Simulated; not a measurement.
Geometry optimisation, DFT PBE, scalar-relativistic, plane waves, PAW.

The input (input.yaml):

```yaml
crystal:
  lattice:
    - [0.0, 4.348, 4.348]
    - [4.348, 0.0, 4.348]
    - [4.348, 4.348, 0.0]
  atoms:
    - { symbol: Si, position: [0.0, 0.0, 0.0] }
    - { symbol: C, position: [0.125, 0.125, 0.125] }
    - { symbol: Si, position: [0.0, 0.0, 0.5] }
    - { symbol: C, position: [0.125, 0.125, 0.625] }
    - { symbol: Si, position: [0.0, 0.5, 0.0] }
    - { symbol: C, position: [0.125, 0.625, 0.125] }
    - { symbol: Si, position: [0.0, 0.5, 0.5] }
    - { symbol: C, position: [0.125, 0.625, 0.625] }
    - { symbol: Si, position: [0.5, 0.0, 0.0] }
    - { symbol: C, position: [0.625, 0.125, 0.125] }
    - { symbol: Si, position: [0.5, 0.0, 0.5] }
    - { symbol: C, position: [0.625, 0.125, 0.625] }
    - { symbol: Si, position: [0.5, 0.5, 0.0] }
    - { symbol: C, position: [0.625, 0.625, 0.125] }
    - { symbol: Si, position: [0.5, 0.5, 0.5] }
    - { symbol: C, position: [0.625, 0.625, 0.625] }
    - { symbol: As, position: [0.306186, 0.8195404, 0.8102377], spin: 1.0 }
magnetization:
  spin_polarized: true
basis:
  ecutwfc: 420.0
kpoints:
  mp_grid: { grid: [3, 3, 3] }
hamiltonian:
  xc: pbe
  pseudopotentials: { kind: paw, paw: { folder: soft_1 } }
scf:
  occupations: { method: fermi_dirac, width: 0.05 }
  lower_state_search: "off"
relax:
  f_tol: 0.03
  max_steps: 60
  adjacent_minimum: "off"
```

Command:

```bash
$ dft run input.yaml --threads 2 --pin off --max-ram 5120MiB --backend cpu --events-out ev --progress --plain --runs-dir out
```

Where does it end, and by what steps?

It converged. Limits of this set-up: coarse k mesh. After 19 steps the energy has fallen by 10.949 eV; Si1 moved furthest, 0.97 Å. The start is strongly strained (largest force component 19 eV/Å), so its close contacts needn't be bonds. Parted: Si1–C4 (1.88 → 3.36 Å), Si1–C6 (1.88 → 2.39 Å), C16–As17 (1.83 → 2.65 Å). Joined: Si1–Si3 (3.07 → 2.27 Å), Si1–Si7 (3.07 → 2.36 Å), Si1–Si11 (3.07 → 2.27 Å).

```
step  energy less start (eV)  largest force component (eV/Å)  accepted
   0                  0.0000                          19.314       yes
   1                 -7.4916                           5.839       yes
   2                 -9.0002                           1.419       yes
   3                 -9.2547                           0.546       yes
   4                 -9.3247                           0.425       yes
   5                 -9.4553                           0.838       yes
   6                 -9.8506                           0.822       yes
   7                 -9.9559                           2.160       yes
   8                -10.3174                           1.235       yes
   9                -10.4030                           1.398       yes
  10                -10.5070                           0.561       yes
  11                -10.6782                           0.421       yes
  12                -10.6712                           0.878        no
  13                -10.7690                           0.415       yes
  14                -10.8717                           0.336       yes
  15                -10.9368                           0.200       yes
  16                -10.9311                           0.360        no
  17                -10.9461                           0.094       yes
  18                -10.9492                           0.034       yes
  19                -10.9493                           0.020       yes
```

```xyz
17
Lattice="0.0000 4.3480 4.3480 4.3480 0.0000 4.3480 4.3480 4.3480 0.0000" Properties=species:S:1:pos:R:3
Si 0.741 0.477 -0.415
C 1.063 1.179 1.191
Si 2.143 2.203 0.038
C 3.074 2.927 1.483
Si 2.042 0.010 2.167
C 2.982 1.281 3.129
Si 4.442 2.081 2.329
C 5.359 3.328 3.319
Si -0.100 2.206 2.204
C 1.062 3.218 3.231
Si 2.142 4.372 2.207
C 3.230 5.455 3.303
Si 2.042 2.243 4.400
C 3.169 3.291 5.467
Si 4.269 4.375 4.383
C 5.359 5.439 5.430
As 7.546 4.250 4.509
```

The run took 3.8 min on 2 threads of Arm Neoverse V2, on a shared host, peak memory 0.54 GiB.
